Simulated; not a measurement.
# Y2InNi2: one candidate structure, part 2 of 3

Where does Y2InNi2 go from the start given, structure listed in a database for this formula (Cmmm, No. 65)?

DFT PBE, scalar-relativistic, plane waves, PAW. The steps go on from the part before.

## 3. The relaxation

File input.yaml:

```yaml
crystal:
  lattice:
    - [1.9273445335, -7.0824911029, 0.0]
    - [1.9273445335, 7.0824911029, 0.0]
    - [0.0, 0.0, 3.71883152]
  atoms:
    - { symbol: "Y", position: [0.3631414, 0.6368586, 0.5] }
    - { symbol: "Y", position: [0.6368586, 0.3631414, 0.5] }
    - { symbol: In, position: [0.0, 0.0, 0.0] }
    - { symbol: Ni, position: [0.79995748, 0.20004252, 0.0] }
    - { symbol: Ni, position: [0.20004252, 0.79995748, 0.0] }
basis:
  ecutwfc: 420
kpoints:
  mp_grid: { grid: [10, 10, 10] }
hamiltonian:
  xc: pbe
scf:
  occupations: { method: gaussian, width: 0.1 }
output:
  forces: true
  stress: true
  eigenvalues: true
relax:
  adjacent_minimum: "off"
  f_tol: 0.01
  max_steps: 80
  cell: { stress_tol: 0.05 }
```

Launch:

```bash
$ dft run input.yaml --threads 1 --pin off --max-ram 2560MiB --backend cpu --events-out ev --progress --plain --runs-dir out
```

The log of the run:

```text
Warning: RAYON_NUM_THREADS=1 ignored (pool sized by the plan → 1); use --threads N
Engine: dft, aarch64-unknown-linux-gnu
Pseudopotentials: kind: paw
Pseudopotential: Y, paw, valence charge 11, recommended cutoff 420 eV (normal), Y.paw
Pseudopotential: In, paw, valence charge 13, recommended cutoff 420 eV (normal), In.paw
Pseudopotential: Ni, paw, valence charge 18, recommended cutoff 420 eV (normal), Ni.paw
Functional definition: PBE
  parameter kappa = 0.804
  parameter beta = 0.06672455060314922
  exchange = pbe_x(kappa = kappa, mu = beta*pi^2/3)
  correlation = pbe_c(beta = beta)
Crystal: 5 atoms, lattice volume = 101.527 Å³
Basis set: ecut = 420 eV, 1989 PW (Γ), exchange–correlation on 100×100×50 points (8 copies of the dense FFT grid, shifted against one another)
Bands: 43, of which v1, the nominal top of the filled ones, is band 36 counted from 1 (35 counted from 0)
Symmetry: 8 space group operations
Space group: Cmmm (ITA 65), of the structure as read, at distance tolerance 4.7e-5 Å
k-points: 186 of 1000
Non-local potential: Y, projectors of the file, l = 0: 3, l = 1: 2, l = 2: 2, l = 3: 1
Non-local potential: In, projectors of the file, l = 0: 2, l = 1: 2, l = 2: 2, l = 3: 2
Non-local potential: Ni, projectors of the file, l = 0: 3, l = 1: 2, l = 2: 3, l = 3: 1
PAW form: soft (Blöchl's): semilocal exchange-correlation on the pseudo side does not see the compensation charge
PAW one-centre angular grid: Y, 590 points (default); XC on 64 Gauss nodes
PAW one-centre angular grid: In, 590 points (default); XC on 64 Gauss nodes
PAW one-centre angular grid: Ni, 590 points (default); XC on 64 Gauss nodes
Initial density: superposition of atomic densities (neutral atoms: chi_scale 0, normalization atom), corrected by the library's trained network
Initial wavefunctions: pseudopotential atomic-orbital guess
Functional: x = pbe(κ = 0.804, μ = 0.2195149727645171), c = pbe(β = 0.06672455060314922)
SCF iter   1: F=—  HF=-24977.311759 eV  |F-HF|=—  |Δ(HF+E_count)|=         —  Δρ=7.77e-3  dr2=7.30e-2  ethr=1.77e-3  ⟨swp⟩=5.9  Hψ=29388  notcnv=0
preconditioner: auto → Kerker (q_TF=auto, 2.570 Å⁻¹)  [metal: Δε(μ)=0.014 eV  Ē_g=11.342 eV  σ=0.100 eV  W_gap=0.08  n_scr=30 (ndim 8)  ℏωp=26.3 eV  f_vac=0.000  D(μ)=3.64/eV (n_scr^D=30)]
SCF iter   2: F=—  HF=-24977.308676 eV  |F-HF|=—  |Δ(HF+E_count)|=   3.08e-3  Δρ=3.20e-3  dr2=1.88e-2  ethr=1.03e-4  ⟨swp⟩=1.0  Hψ=9497  notcnv=0
SCF iter   3: F=—  HF=-24977.307273 eV  |F-HF|=—  |Δ(HF+E_count)|=   1.40e-3  Δρ=7.52e-4  dr2=1.77e-3  ethr=2.65e-5  ⟨swp⟩=1.0  Hψ=7684  notcnv=0
SCF iter   4: F=—  HF=-24977.307114 eV  |F-HF|=—  |Δ(HF+E_count)|=   1.59e-4  Δρ=2.82e-4  dr2=1.09e-4  ethr=2.49e-6  ⟨swp⟩=1.8  Hψ=9865  notcnv=0
SCF iter   5: F=—  HF=-24977.307094 eV  |F-HF|=—  |Δ(HF+E_count)|=   2.05e-5  Δρ=8.74e-5  dr2=6.41e-6  ethr=1.53e-7  ⟨swp⟩=2.0  Hψ=12369  notcnv=0
SCF iter   6: F=—  HF=-24977.307064 eV  |F-HF|=—  |Δ(HF+E_count)|=   2.99e-5  Δρ=2.81e-5  dr2=8.09e-7  ethr=9.03e-9  ⟨swp⟩=1.4  Hψ=8012  notcnv=0
SCF iter   7: F=—  HF=-24977.307064 eV  |F-HF|=—  |Δ(HF+E_count)|=   4.79e-8  Δρ=9.25e-6  dr2=1.03e-7  ethr=1.14e-9  ⟨swp⟩=1.3  Hψ=8101  notcnv=0
SCF iter   8: F=-24977.307064 eV  HF=-24977.307064 eV  |F-HF|=3.40e-9  |Δ(HF+E_count)|=   1.29e-8  Δρ=2.16e-6  dr2=4.14e-9  ethr=1.41e-10  ⟨swp⟩=8.1  Hψ=33256  notcnv=0
SCF 1 converged in 8 iterations: F = -24977.307064 eV  dr2 = 4.14e-9
relax step   1: F+E_penalty+E_count = -24977.30706360 eV  Δ(F+E_penalty+E_count) = +0.000e0 eV  max|allowed force component| = 1.040e-1 eV/Å  Δτ_max = 0.0000 Å  P = +1.617 GPa  Ω = 101.527 Å³  (8 SCF iters, dr2 threshold 1.00e-7 eV, accepted)
Crystal: 5 atoms, lattice volume = 104.341 Å³
Basis set: ecut = 420 eV, 2045 PW (Γ), exchange–correlation on 100×100×50 points (8 copies of the dense FFT grid, shifted against one another)
Initial density: handed on by an earlier stage of this run
Initial wavefunctions: those handed on with the density
iter 1 solved again at ethr=8.57e-5 eV; its pass at ethr=3.10e-3 eV (dr2=6.08e-2 eV) is discarded
SCF iter   1: F=—  HF=-24977.323257 eV  |F-HF|=—  |Δ(HF+E_count)|=         —  Δρ=6.56e-3  dr2=6.14e-2  ethr=8.57e-5  ⟨swp⟩=1.1  Hψ=38850  notcnv=0
preconditioner: auto → Kerker (q_TF=auto, 2.559 Å⁻¹)  [metal: Δε(μ)=0.010 eV  Ē_g=11.310 eV  σ=0.100 eV  W_gap=0.06  n_scr=30 (ndim 8)  ℏωp=26.0 eV  f_vac=0.000  D(μ)=3.23/eV (n_scr^D=18)]
SCF iter   2: F=—  HF=-24977.319850 eV  |F-HF|=—  |Δ(HF+E_count)|=   3.41e-3  Δρ=2.37e-3  dr2=1.53e-2  ethr=8.57e-5  ⟨swp⟩=1.0  Hψ=7998  notcnv=0
SCF iter   3: F=—  HF=-24977.318365 eV  |F-HF|=—  |Δ(HF+E_count)|=   1.48e-3  Δρ=8.84e-4  dr2=2.30e-3  ethr=2.16e-5  ⟨swp⟩=1.0  Hψ=7998  notcnv=0
SCF iter   4: F=—  HF=-24977.318154 eV  |F-HF|=—  |Δ(HF+E_count)|=   2.11e-4  Δρ=3.13e-4  dr2=1.33e-4  ethr=3.24e-6  ⟨swp⟩=1.7  Hψ=9520  notcnv=0
SCF iter   5: F=—  HF=-24977.318086 eV  |F-HF|=—  |Δ(HF+E_count)|=   6.75e-5  Δρ=8.11e-5  dr2=1.14e-5  ethr=1.88e-7  ⟨swp⟩=2.0  Hψ=13131  notcnv=0
SCF iter   6: F=—  HF=-24977.318086 eV  |F-HF|=—  |Δ(HF+E_count)|=   7.61e-7  Δρ=2.12e-5  dr2=6.88e-7  ethr=1.60e-8  ⟨swp⟩=1.6  Hψ=8585  notcnv=0
SCF iter   7: F=-24977.318085 eV  HF=-24977.318086 eV  |F-HF|=6.70e-8  |Δ(HF+E_count)|=   1.42e-7  Δρ=1.09e-5  dr2=1.20e-7  ethr=7.04e-10  ⟨swp⟩=6.0  Hψ=34606  notcnv=0
SCF 2 converged in 7 iterations: F = -24977.318085 eV  dr2 = 1.20e-7
relax step   2: F+E_penalty+E_count = -24977.31808549 eV  Δ(F+E_penalty+E_count) = -1.102e-2 eV  max|allowed force component| = 9.178e-2 eV/Å  Δτ_max = 0.0211 Å  P = -0.511 GPa  Ω = 104.341 Å³  energy of the carried Pulay correction = -4.049e-4 eV  (7 SCF iters, dr2 threshold 5.00e-7 eV, accepted)
Crystal: 5 atoms, lattice volume = 103.654 Å³
Basis set: ecut = 420 eV, 2009 PW (Γ), exchange–correlation on 100×100×50 points (8 copies of the dense FFT grid, shifted against one another)
iter 1 solved again at ethr=7.43e-6 eV; its pass at ethr=3.10e-3 eV (dr2=5.27e-3 eV) is discarded
SCF iter   1: F=—  HF=-24977.324894 eV  |F-HF|=—  |Δ(HF+E_count)|=         —  Δρ=1.29e-3  dr2=5.07e-3  ethr=7.43e-6  ⟨swp⟩=2.0  Hψ=39793  notcnv=0
preconditioner: auto → Kerker (q_TF=auto, 2.562 Å⁻¹)  [metal: Δε(μ)=0.008 eV  Ē_g=11.297 eV  σ=0.100 eV  W_gap=0.05  n_scr=30 (ndim 8)  ℏωp=26.0 eV  f_vac=0.000  D(μ)=2.99/eV (n_scr^D=18)]
SCF iter   2: F=—  HF=-24977.324441 eV  |F-HF|=—  |Δ(HF+E_count)|=   4.53e-4  Δρ=7.30e-4  dr2=2.37e-3  ethr=7.15e-6  ⟨swp⟩=1.0  Hψ=7998  notcnv=0
SCF iter   3: F=—  HF=-24977.324052 eV  |F-HF|=—  |Δ(HF+E_count)|=   3.89e-4  Δρ=2.13e-4  dr2=1.06e-4  ethr=3.34e-6  ⟨swp⟩=2.1  Hψ=10477  notcnv=0
SCF iter   4: F=—  HF=-24977.324015 eV  |F-HF|=—  |Δ(HF+E_count)|=   3.66e-5  Δρ=8.46e-5  dr2=7.90e-6  ethr=1.49e-7  ⟨swp⟩=1.7  Hψ=8875  notcnv=0
SCF iter   5: F=—  HF=-24977.324014 eV  |F-HF|=—  |Δ(HF+E_count)|=   1.04e-6  Δρ=3.91e-5  dr2=1.73e-6  ethr=1.11e-8  ⟨swp⟩=2.0  Hψ=11821  notcnv=0
SCF iter   6: F=-24977.324014 eV  HF=-24977.324014 eV  |F-HF|=1.79e-8  |Δ(HF+E_count)|=   1.52e-7  Δρ=6.53e-6  dr2=4.50e-8  ethr=7.04e-10  ⟨swp⟩=6.4  Hψ=35365  notcnv=0
SCF 3 converged in 6 iterations: F = -24977.324014 eV  dr2 = 4.50e-8
relax step   3: F+E_penalty+E_count = -24977.32401408 eV  Δ(F+E_penalty+E_count) = -5.929e-3 eV  max|allowed force component| = 5.934e-2 eV/Å  Δτ_max = 0.0125 Å  P = -0.198 GPa  Ω = 103.654 Å³  energy of the carried Pulay correction = -3.070e-4 eV  (6 SCF iters, dr2 threshold 5.00e-7 eV, accepted)
Crystal: 5 atoms, lattice volume = 103.229 Å³
Basis set: ecut = 420 eV, 2021 PW (Γ), exchange–correlation on 100×100×50 points (8 copies of the dense FFT grid, shifted against one another)
iter 1 solved again at ethr=1.44e-5 eV; its pass at ethr=3.10e-3 eV (dr2=1.03e-2 eV) is discarded
SCF iter   1: F=—  HF=-24977.326999 eV  |F-HF|=—  |Δ(HF+E_count)|=         —  Δρ=2.10e-3  dr2=1.06e-2  ethr=1.44e-5  ⟨swp⟩=2.0  Hψ=38472  notcnv=0
preconditioner: auto → Kerker (q_TF=auto, 2.563 Å⁻¹)  [metal: Δε(μ)=0.008 eV  Ē_g=11.310 eV  σ=0.100 eV  W_gap=0.05  n_scr=30 (ndim 8)  ℏωp=26.1 eV  f_vac=0.000  D(μ)=2.71/eV (n_scr^D=18)]
SCF iter   2: F=—  HF=-24977.326432 eV  |F-HF|=—  |Δ(HF+E_count)|=   5.67e-4  Δρ=9.95e-4  dr2=4.19e-3  ethr=1.44e-5  ⟨swp⟩=1.0  Hψ=7998  notcnv=0
SCF iter   3: F=—  HF=-24977.325962 eV  |F-HF|=—  |Δ(HF+E_count)|=   4.70e-4  Δρ=4.36e-4  dr2=4.54e-4  ethr=5.91e-6  ⟨swp⟩=1.2  Hψ=8044  notcnv=0
SCF iter   4: F=—  HF=-24977.325913 eV  |F-HF|=—  |Δ(HF+E_count)|=   4.86e-5  Δρ=1.88e-4  dr2=3.14e-5  ethr=6.40e-7  ⟨swp⟩=1.9  Hψ=8898  notcnv=0
SCF iter   5: F=—  HF=-24977.325894 eV  |F-HF|=—  |Δ(HF+E_count)|=   1.91e-5  Δρ=4.13e-5  dr2=1.61e-6  ethr=4.42e-8  ⟨swp⟩=2.0  Hψ=13757  notcnv=0
SCF iter   6: F=-24977.325894 eV  HF=-24977.325894 eV  |F-HF|=7.52e-8  |Δ(HF+E_count)|=   1.99e-7  Δρ=8.82e-6  dr2=1.22e-7  ethr=4.65e-10  ⟨swp⟩=7.2  Hψ=40860  notcnv=0
SCF 4 converged in 6 iterations: F = -24977.325894 eV  dr2 = 1.22e-7
relax step   4: F+E_penalty+E_count = -24977.32589409 eV  Δ(F+E_penalty+E_count) = -1.880e-3 eV  max|allowed force component| = 3.429e-2 eV/Å  Δτ_max = 0.0082 Å  P = +0.148 GPa  Ω = 103.229 Å³  energy of the carried Pulay correction = -2.462e-4 eV  (6 SCF iters, dr2 threshold 3.30e-7 eV, accepted)
Crystal: 5 atoms, lattice volume = 103.288 Å³
iter 1 solved again at ethr=3.80e-7 eV; its pass at ethr=3.10e-3 eV (dr2=2.70e-4 eV) is discarded
SCF iter   1: F=—  HF=-24977.326342 eV  |F-HF|=—  |Δ(HF+E_count)|=         —  Δρ=5.70e-4  dr2=2.42e-4  ethr=3.80e-7  ⟨swp⟩=3.2  Hψ=40286  notcnv=0
preconditioner: auto → Kerker (q_TF=auto, 2.563 Å⁻¹)  [metal: Δε(μ)=0.004 eV  Ē_g=11.309 eV  σ=0.100 eV  W_gap=0.02  n_scr=30 (ndim 8)  ℏωp=26.1 eV  f_vac=0.000  D(μ)=2.74/eV (n_scr^D=18)]
SCF iter   2: F=—  HF=-24977.326330 eV  |F-HF|=—  |Δ(HF+E_count)|=   1.26e-5  Δρ=2.09e-4  dr2=4.13e-5  ethr=3.41e-7  ⟨swp⟩=1.0  Hψ=7999  notcnv=0
SCF iter   3: F=—  HF=-24977.326306 eV  |F-HF|=—  |Δ(HF+E_count)|=   2.39e-5  Δρ=7.21e-5  dr2=7.65e-6  ethr=5.82e-8  ⟨swp⟩=1.8  Hψ=11785  notcnv=0
SCF iter   4: F=—  HF=-24977.326305 eV  |F-HF|=—  |Δ(HF+E_count)|=   7.65e-7  Δρ=2.85e-5  dr2=8.80e-7  ethr=1.08e-8  ⟨swp⟩=2.2  Hψ=10403  notcnv=0
iter 5 did not close the SCF: its close was put off for the readings that it lacked (scf_convergence_deferred on its scf_iter line)
SCF iter   5: F=-24977.326305 eV  HF=-24977.326305 eV  |F-HF|=3.73e-8  |Δ(HF+E_count)|=   1.43e-7  Δρ=4.95e-6  dr2=5.18e-8  ethr=1.24e-9  ⟨swp⟩=2.1  Hψ=10970  notcnv=0
SCF iter   6: F=-24977.326305 eV  HF=-24977.326305 eV  |F-HF|=1.10e-8  |Δ(HF+E_count)|=   7.25e-9  Δρ=2.47e-6  dr2=1.45e-8  ethr=7.30e-11  ⟨swp⟩=2.8  Hψ=29151  notcnv=0
SCF 5 converged in 6 iterations: F = -24977.326305 eV  dr2 = 1.45e-8
relax step   5: F+E_penalty+E_count = -24977.32630476 eV  Δ(F+E_penalty+E_count) = -4.107e-4 eV  max|allowed force component| = 6.620e-3 eV/Å  Δτ_max = 0.0055 Å  P = +0.064 GPa  Ω = 103.288 Å³  energy of the carried Pulay correction = -2.547e-4 eV  (6 SCF iters, dr2 threshold 1.36e-7 eV, accepted)
Crystal: 5 atoms, lattice volume = 103.382 Å³
iter 1 solved again at ethr=2.39e-7 eV; its pass at ethr=3.10e-3 eV (dr2=1.70e-4 eV) is discarded
SCF iter   1: F=—  HF=-24977.326348 eV  |F-HF|=—  |Δ(HF+E_count)|=         —  Δρ=3.14e-4  dr2=1.58e-4  ethr=2.39e-7  ⟨swp⟩=2.0  Hψ=36196  notcnv=0
preconditioner: auto → Kerker (q_TF=auto, 2.563 Å⁻¹)  [metal: Δε(μ)=0.003 eV  Ē_g=11.308 eV  σ=0.100 eV  W_gap=0.02  n_scr=30 (ndim 8)  ℏωp=26.1 eV  f_vac=0.000  D(μ)=2.73/eV (n_scr^D=18)]
SCF iter   2: F=—  HF=-24977.326345 eV  |F-HF|=—  |Δ(HF+E_count)|=   2.30e-6  Δρ=1.25e-4  dr2=4.73e-5  ethr=2.23e-7  ⟨swp⟩=1.0  Hψ=7998  notcnv=0
SCF iter   3: F=—  HF=-24977.326326 eV  |F-HF|=—  |Δ(HF+E_count)|=   1.95e-5  Δρ=5.06e-5  dr2=7.05e-6  ethr=6.66e-8  ⟨swp⟩=1.0  Hψ=7998  notcnv=0
SCF iter   4: F=—  HF=-24977.326322 eV  |F-HF|=—  |Δ(HF+E_count)|=   3.90e-6  Δρ=1.77e-5  dr2=4.11e-7  ethr=9.92e-9  ⟨swp⟩=1.6  Hψ=8130  notcnv=0
SCF iter   5: F=—  HF=-24977.326322 eV  |F-HF|=—  |Δ(HF+E_count)|=   5.98e-8  Δρ=4.48e-6  dr2=3.10e-8  ethr=5.79e-10  ⟨swp⟩=2.0  Hψ=11087  notcnv=0
SCF iter   6: F=-24977.326322 eV  HF=-24977.326322 eV  |F-HF|=1.45e-9  |Δ(HF+E_count)|=   2.76e-9  Δρ=1.29e-6  dr2=1.73e-9  ethr=2.01e-11  ⟨swp⟩=4.1  Hψ=28665  notcnv=0
SCF 6 converged in 6 iterations: F = -24977.326322 eV  dr2 = 1.73e-9
relax step   6: F+E_penalty+E_count = -24977.32632178 eV  Δ(F+E_penalty+E_count) = -1.701e-5 eV  max|allowed force component| = 7.014e-4 eV/Å  Δτ_max = 0.0013 Å  P = -0.002 GPa  Ω = 103.382 Å³  energy of the carried Pulay correction = -2.681e-4 eV  (6 SCF iters, dr2 threshold 1.43e-8 eV, accepted)
Initial wavefunctions: pseudopotential atomic-orbital guess (no wavefunctions were taken with the density)
iter 1 solved again at ethr=4.10e-7 eV; its pass at ethr=3.10e-3 eV (dr2=2.91e-4 eV) is discarded
SCF iter   1: F=—  HF=-24977.326076 eV  |F-HF|=—  |Δ(HF+E_count)|=         —  Δρ=3.49e-4  dr2=2.74e-6  ethr=4.10e-7  ⟨swp⟩=3.0  Hψ=48129  notcnv=0
preconditioner: auto → Kerker (q_TF=auto, 2.563 Å⁻¹)  [metal: Δε(μ)=0.003 eV  Ē_g=11.307 eV  σ=0.100 eV  W_gap=0.02  n_scr=30 (ndim 8)  ℏωp=26.1 eV  f_vac=0.000  D(μ)=2.73/eV (n_scr^D=18)]
SCF iter   2: F=—  HF=-24977.326451 eV  |F-HF|=—  |Δ(HF+E_count)|=   3.75e-4  Δρ=1.77e-4  dr2=7.08e-7  ethr=3.87e-9  ⟨swp⟩=2.3  Hψ=12176  notcnv=0
SCF iter   3: F=—  HF=-24977.326587 eV  |F-HF|=—  |Δ(HF+E_count)|=   1.36e-4  Δρ=3.57e-6  dr2=5.55e-9  ethr=9.98e-10  ⟨swp⟩=1.0  Hψ=7998  notcnv=0
SCF iter   4: F=—  HF=-24977.326587 eV  |F-HF|=—  |Δ(HF+E_count)|=   1.67e-8  Δρ=6.11e-7  dr2=3.01e-10  ethr=7.82e-12  ⟨swp⟩=2.1  Hψ=12350  notcnv=0
SCF iter   5: F=—  HF=-24977.326587 eV  |F-HF|=—  |Δ(HF+E_count)|=  1.53e-10  Δρ=2.51e-7  dr2=7.07e-11  ethr=1.00e-12  ⟨swp⟩=1.0  Hψ=8003  notcnv=0
SCF iter   6: F=-24977.326587 eV  HF=-24977.326587 eV  |F-HF|=7.28e-12  |Δ(HF+E_count)|=  3.64e-12  Δρ=5.53e-8  dr2=4.95e-12  ethr=1.00e-12  ⟨swp⟩=4.1  Hψ=28422  notcnv=0
SCF 7 converged in 6 iterations: F = -24977.326587 eV  dr2 = 4.95e-12
relax step   7: F+E_penalty+E_count = -24977.32658654 eV  Δ(F+E_penalty+E_count) = -2.648e-4 eV  max|allowed force component| = 7.015e-4 eV/Å  Δτ_max = 0.0000 Å  P = -0.003 GPa  Ω = 103.382 Å³  stress off target by 6.69e-3 GPa  SCF on the basis re-selected at this cell (its energy is not comparable with the rows above)  (6 SCF iters)
basis re-selected at this cell: Δ(F+E_penalty+E_count) = -2.648e-4 eV, ΔP = -0.001 GPa vs the last step (what re-selecting the basis moved, of the pressure what is left beyond the Pulay correction that the steps carried, after the strain that the cell walked since its last selection, with what the two solves' SCF thresholds leave and, on support functions, any second-order correction that the steps lacked; it is no measure of the basis error at this ecutwfc). This SCF's stress stands 6.69e-3 GPa from its target on what of the cell is left free (relax.cell.stress_tol is 5.00e-2 GPa) and its largest allowed force component is 7.02e-4 eV/Å (relax.f_tol is 1.00e-2 eV/Å): within both
SCF converged after 6 iterations
Free energy (F): -24977.326587 eV
Harris-Foulkes:  -24977.326587 eV  (|F-HF|=7.28e-12)
Internal energy: -24977.312918 eV  (E = F + TS)
E sigma→0 (E₀):  -24977.319752 eV
Entropy (-TS):   -0.013669 eV (-2.734 meV/atom)
Fermi energy:    12.438315 eV
--- Per-component energies (eV) ---
  E_band       = -931.001951
  E_kinetic    = 1424.016506
  E_local      = -12451.884016  (includes V_loc(G=0)·N_el)
  E_nonlocal   = 1741.168026
  E_hartree    = 5272.244244
  E_xc         = -733.126384
  E_vxc        = -718.136862  (∫ρ·V_xc dr)
  E_paw        = -13070.026412  (= ΣΔE_a)
  E_vpaw       = -1470.655054  (= ΣTr[D̂ρ^β])
  E_aug_tail   = 0.001129  (compensation charges beyond the density's cutoff)
  E_ewald      = -7159.706011
  E_smearing   = -0.013669  (= −TS)
  E_closure    = -0.000000  (closes the sum)
  Σ components = -24977.326587   (vs F -24977.326587, Δ=0.00e0)
--- Forces (eV/Å), atoms counted from 1 ---
  atom   1  Y      0.00000000     0.00070153     0.00000000
  atom   2  Y     -0.00000000    -0.00070153    -0.00000000
  atom   3  In     0.00000000     0.00000000     0.00000000
  atom   4  Ni    -0.00000000     0.00055617    -0.00000000
  atom   5  Ni     0.00000000    -0.00055617     0.00000000
  max |Σ_I F_I| component: 0.00e0 eV/Å
--- Stress (GPa, compression-positive) ---
       -0.002277      -0.000000      -0.000000
       -0.000000      -0.006687      -0.000000
       -0.000000      -0.000000       0.000031
  P = ⅓ Tr σ = -0.0030 GPa (-0.030 kbar)
--- Band table (eV; the first three rows and the last of 186) ---
  k-point 0: bands = ["-90.4592", "-90.4447", "-50.9154", "-50.8866", "-50.8730", "-50.8453", "-50.8272", "-50.8048", "-29.9493", "-29.9324", "-10.1255", "-9.9490", "-9.9120", "-9.9003", "-9.8492", "-9.8280", "-1.7899", "-1.6975", "-1.6910", "-1.6646", "-1.6542", "4.9414", "8.1884", "8.4683", "9.5967", "9.6047", "10.1206", "10.1691", "10.5707", "10.6310", "11.1137", "11.1296", "11.4127", "11.7067", "13.0074", "13.6514", "13.8503", "14.0555", "14.0950", "14.3993", "15.9748", "16.3702", "16.5259"]
  k-point 1: bands = ["-90.4592", "-90.4447", "-50.9154", "-50.8867", "-50.8731", "-50.8453", "-50.8272", "-50.8048", "-29.9476", "-29.9308", "-10.1214", "-9.9468", "-9.9099", "-9.8980", "-9.8771", "-9.8532", "-1.7771", "-1.7023", "-1.6886", "-1.6650", "-1.6601", "5.0737", "8.2157", "8.6077", "9.6402", "9.6444", "10.0602", "10.2356", "10.5123", "10.6559", "11.0905", "11.1198", "11.4136", "11.7160", "13.0297", "13.5309", "13.9449", "14.0295", "14.0385", "14.2964", "15.9017", "15.9607", "16.3349"]
  k-point 2: bands = ["-90.4592", "-90.4447", "-50.9154", "-50.8869", "-50.8732", "-50.8453", "-50.8272", "-50.8048", "-29.9430", "-29.9267", "-10.1108", "-9.9492", "-9.9410", "-9.9187", "-9.9044", "-9.8917", "-1.7466", "-1.7146", "-1.6795", "-1.6754", "-1.6662", "5.4572", "8.2850", "8.9940", "9.7303", "9.7408", "10.0125", "10.2977", "10.3780", "10.7482", "11.0024", "11.1390", "11.4015", "11.7265", "12.6133", "13.3662", "13.8120", "13.9102", "14.1157", "14.1905", "15.6994", "15.8099", "15.8423"]
  k-point 185: bands = ["-90.4592", "-90.4447", "-50.9154", "-50.8875", "-50.8737", "-50.8453", "-50.8271", "-50.8048", "-29.9278", "-29.9191", "-10.1210", "-10.0976", "-10.0199", "-9.9398", "-9.9334", "-9.8823", "-1.7469", "-1.7153", "-1.7037", "-1.6694", "-1.6177", "7.1932", "8.3447", "9.2521", "9.9922", "10.0635", "10.0962", "10.1881", "10.4431", "10.7554", "10.9617", "11.1793", "11.3189", "11.3271", "11.4523", "12.6546", "12.6582", "12.7582", "14.4630", "15.1173", "15.3162", "15.6027", "16.7665"]
--- Relaxed structure (6 steps of the walk, 6 accepted, 1 SCFs on fresh bases) ---
  F+E_penalty+E_count = -24977.32658654 eV   max|allowed force component| = 7.015e-4 eV/Å   (the final SCF, on the basis selected at the relaxed cell)
  cell:  # Å, volume = 103.3821 Å³
    - [1.9750012001787316, -7.12593126155532, 1.5053261823149964e-33]
    - [1.9750012001787316, 7.12593126155532, 1.3591300455256434e-33]
    - [2.7634991620441408e-33, -3.8381890897954177e-35, 3.6728769510841293]
  atoms:
    - { symbol: Y, position: [0.36192355222229866, 0.6380764477777016, 0.5] }
    - { symbol: Y, position: [0.6380764477777016, 0.36192355222229866, 0.5] }
    - { symbol: In, position: [2.7554766848557554e-20, -2.755476684855701e-20, -8.17288488908502e-36] }
    - { symbol: Ni, position: [0.800374914019907, 0.19962508598009304, 2.753291171793255e-35] }
    - { symbol: Ni, position: [0.19962508598009304, 0.800374914019907, -8.071735323625985e-36] }
```

It took 6.3 min on 1 thread of Arm Neoverse V2, shared host; peak memory 0.83 GiB.

Relaxation path:

```
step  E - E(step 1) (eV/cell)  largest force component (eV/Å)  pressure (GPa)  volume (Å³)
   1                   0.0000                          0.1040            1.62       101.53
   2                  -0.0110                          0.0918           -0.51       104.34
   3                  -0.0170                          0.0593           -0.20       103.65
   4                  -0.0188                          0.0343            0.15       103.23
   5                  -0.0192                          0.0066            0.06       103.29
   6                  -0.0193                          0.0007            0.00       103.38
   7                  -0.0195                          0.0007            0.00       103.38
```

Step 1 is the start. Step 7 repeats the geometry before it on a plane-wave basis chosen anew for that cell, so its energy need not be comparable with the rows above.

Lengths and angles in the start's conventional setting:

|  | before | after | change |
| --- | --- | --- | --- |
| a (Å) | 3.855 | 3.950 | +2.5 % |
| b (Å) | 14.165 | 14.252 | +0.6 % |
| c (Å) | 3.719 | 3.673 | -1.2 % |
| volume (Å³/atom) | 20.31 | 20.68 | +1.8 % |
| shortest distance (Å) | 2.391 | 2.442 | +2.1 % |
| space group (0.01 Å) | Cmmm | Cmmm | same |

Forces and stress were held to the start's 8 operations: a distortion of lower symmetry was not tested.

(Part 2 of 3 ends here.)
